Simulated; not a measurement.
Debugging a band structure of Ba2ZrTiO6, space group Fm-3m (Python API).

The script reads `POSCAR_ba2zrtio6`:
```text
Ba2ZrTiO6
1.0
   0.00000000    4.14671400    4.14671400
   4.14671400    0.00000000    4.14671400
   4.14671400    4.14671400    0.00000000
Ba Zr Ti O
2 1 1 6
Direct
   0.25000000    0.25000000    0.25000000
   0.75000000    0.75000000    0.75000000
   0.50000000    0.50000000    0.50000000
   0.00000000    0.00000000    0.00000000
   0.24251800    0.75748200    0.24251800
   0.24251800    0.24251800    0.75748200
   0.75748200    0.24251800    0.24251800
   0.75748200    0.24251800    0.75748200
   0.75748200    0.75748200    0.24251800
   0.24251800    0.75748200    0.75748200
```

`ba2zrtio6_bands.py`:
```python
'''Bands of Ba2ZrTiO6 along a path through the zone.'''

import dft as az
from ase.io import read
import numpy as np


def main() -> None:
    atoms = read('POSCAR_ba2zrtio6', format='vasp')
    structure = az.Crystal.from_ase(atoms)

    # vertices of the path, as fractions of the reciprocal vectors
    path = [
        ('K', (0.375, 0.375, 0.75)),
        ('G', (0.0, 0.0, 0.0)),
        ('L', (0.5, 0.5, 0.5)),
        ('W', (0.5, 0.25, 0.75)),
        ('X', (0.5, 0.0, 0.5)),
    ]
    setup = structure.calculation()
    setup = setup.kpoints(1, 1, 1)
    setup = setup.functional(az.Functional.LDA)
    setup = setup.basis(31 * az.Ry)
    setup = setup.scf(tolerance=1e-08, max_iterations=100)
    setup = setup.pseudopotentials('paw')
    setup = setup.occupations('fixed')
    setup = setup.band_structure([point for _, point in path], intervals=10)
    setup = setup.scf(extra_bands=10)
    session = setup.session()
    planned = session.plan(threads=1)
    out = planned.execute()
    rep = out.report

    print('%-22s %14.5f eV' % ('F = E - TS', rep['free_energy_ev']))
    print('%-22s %14.5f eV' % ('E', rep['internal_energy_ev']))
    print('%-22s %14.5f eV' % ('Harris-Foulkes', rep['harris_foulkes_ev']))
    print('%-22s %14.5f eV' % ('Fermi level', rep['fermi_energy_ev']))

    bands = out.band_structure()
    fermi = bands.fermi_energy_ev
    print(f'zero of the bands: {fermi:.3f} eV, the Fermi level found on the SCF mesh')
    levels = bands.channels[0].eigenvalues_ev - fermi
    filled = round(rep['n_electrons']) // 2
    valence, conduction = levels[:, filled - 1], levels[:, filled]
    print('k (fractions)              top valence  bottom conduction (eV)')
    for k, lo, hi in zip(bands.kpoints_frac, valence, conduction):
        print(f'{k[0]:7.3f} {k[1]:7.3f} {k[2]:7.3f} {lo:12.3f} {hi:13.3f}')
    print(f'on this path: least direct gap {np.min(conduction - valence):.3f} eV, least gap {conduction.min() - valence.max():.3f} eV')


if __name__ == '__main__':
    main()
```

Output of `python ba2zrtio6_bands.py`:
```text
F = E - TS               -21424.79058 eV
E                        -21424.79058 eV
Harris-Foulkes           -21424.79058 eV
Fermi level                  10.20298 eV
zero of the bands: 10.203 eV, the Fermi level found on the SCF mesh
k (fractions)              top valence  bottom conduction (eV)
  0.375   0.375   0.750       -0.247         1.865
  0.337   0.337   0.675       -0.350         2.089
  0.300   0.300   0.600       -0.457         2.256
  0.263   0.263   0.525       -0.552         2.196
  0.225   0.225   0.450       -0.411         2.018
  0.188   0.188   0.375       -0.272         1.829
  0.150   0.150   0.300       -0.166         1.643
  0.113   0.113   0.225       -0.090         1.472
  0.075   0.075   0.150       -0.039         1.334
  0.037   0.037   0.075       -0.009         1.242
  0.000   0.000   0.000        0.000         1.209
  0.050   0.050   0.050       -0.008         1.237
  0.100   0.100   0.100       -0.031         1.315
  0.150   0.150   0.150       -0.069         1.429
  0.200   0.200   0.200       -0.121         1.570
  0.250   0.250   0.250       -0.183         1.726
  0.300   0.300   0.300       -0.255         1.890
  0.350   0.350   0.350       -0.335         2.048
  0.400   0.400   0.400       -0.418         2.184
  0.450   0.450   0.450       -0.502         2.279
  0.500   0.500   0.500       -0.559         2.313
  0.500   0.475   0.525       -0.566         2.313
  0.500   0.450   0.550       -0.576         2.310
  0.500   0.425   0.575       -0.574         2.301
  0.500   0.400   0.600       -0.564         2.287
  0.500   0.375   0.625       -0.554         2.270
  0.500   0.350   0.650       -0.547         2.253
  0.500   0.325   0.675       -0.542         2.237
  0.500   0.300   0.700       -0.539         2.223
  0.500   0.275   0.725       -0.538         2.215
  0.500   0.250   0.750       -0.537         2.212
  0.500   0.225   0.725       -0.441         2.104
  0.500   0.200   0.700       -0.356         1.990
  0.500   0.175   0.675       -0.283         1.873
  0.500   0.150   0.650       -0.222         1.756
  0.500   0.125   0.625       -0.172         1.644
  0.500   0.100   0.600       -0.132         1.542
  0.500   0.075   0.575       -0.102         1.455
  0.500   0.050   0.550       -0.081         1.387
  0.500   0.025   0.525       -0.069         1.344
  0.500   0.000   0.500       -0.065         1.330
on this path: least direct gap 1.209 eV, least gap 1.209 eV
```

The script ran to its end, but the result can't be trusted. Why?

The fault: a single k-point is too coarse for this small cell. The correction:

```diff
--- before
+++ after
@@ -20,3 +20,3 @@
     setup = structure.calculation()
-    setup = setup.kpoints(1, 1, 1)
+    setup = setup.kpoints(4, 4, 4)
     setup = setup.functional(az.Functional.LDA)
```

With that change:

```console
$ python ba2zrtio6_bands.py
F = E - TS               -21436.46596 eV
E                        -21436.46596 eV
Harris-Foulkes           -21436.46596 eV
Fermi level                   9.23196 eV
zero of the bands: 9.232 eV, the Fermi level found on the SCF mesh
k (fractions)              top valence  bottom conduction (eV)
  0.375   0.375   0.750       -0.203         2.774
  0.337   0.337   0.675       -0.292         2.973
  0.300   0.300   0.600       -0.383         3.129
  0.263   0.263   0.525       -0.463         3.061
  0.225   0.225   0.450       -0.349         2.902
  0.188   0.188   0.375       -0.233         2.735
  0.150   0.150   0.300       -0.144         2.572
  0.113   0.113   0.225       -0.078         2.428
  0.075   0.075   0.150       -0.034         2.314
  0.037   0.037   0.075       -0.008         2.242
  0.000   0.000   0.000        0.000         2.217
  0.050   0.050   0.050       -0.007         2.238
  0.100   0.100   0.100       -0.028         2.300
  0.150   0.150   0.150       -0.062         2.397
  0.200   0.200   0.200       -0.108         2.521
  0.250   0.250   0.250       -0.163         2.663
  0.300   0.300   0.300       -0.228         2.812
  0.350   0.350   0.350       -0.299         2.957
  0.400   0.400   0.400       -0.374         3.080
  0.450   0.450   0.450       -0.448         3.165
  0.500   0.500   0.500       -0.495         3.195
  0.500   0.475   0.525       -0.499         3.194
  0.500   0.450   0.550       -0.500         3.186
  0.500   0.425   0.575       -0.490         3.173
  0.500   0.400   0.600       -0.476         3.155
  0.500   0.375   0.625       -0.464         3.136
  0.500   0.350   0.650       -0.455         3.116
  0.500   0.325   0.675       -0.448         3.098
  0.500   0.300   0.700       -0.444         3.084
  0.500   0.275   0.725       -0.442         3.075
  0.500   0.250   0.750       -0.441         3.072
  0.500   0.225   0.725       -0.361         2.977
  0.500   0.200   0.700       -0.291         2.877
  0.500   0.175   0.675       -0.230         2.776
  0.500   0.150   0.650       -0.179         2.677
  0.500   0.125   0.625       -0.138         2.584
  0.500   0.100   0.600       -0.105         2.502
  0.500   0.075   0.575       -0.080         2.432
  0.500   0.050   0.550       -0.062         2.380
  0.500   0.025   0.525       -0.052         2.347
  0.500   0.000   0.500       -0.048         2.336
on this path: least direct gap 2.217 eV, least gap 2.217 eV
```

What to keep in mind:
- Absolute energies stand on the zero of these potentials, so only differences at equal settings mean something. A total without «per atom» is that of the cell as typed.
- No spin polarisation was allowed.
- Semilocal gaps usually lie well under measured ones.
- The computed bands are complete only to about 5.2 eV above the Fermi level.
- Under fixed occupations the level called the Fermi level is the highest filled one on the SCF mesh; off the mesh a filled band can lie a little above it.
- Only differences from the Fermi energy are physical; the zero of the scale is a convention.
- The structure comes from a database of computed cells and needn't be a stable or known phase.
- Gaps and levels are Kohn-Sham values on a finite set of k-points, without spin-orbit coupling.
- Run time: 9.6 s on 1 thread of Arm Neoverse V2, on a shared host, peak memory 0.55 GiB.

(Lines on the test bed's own set-up are left out of the output.)
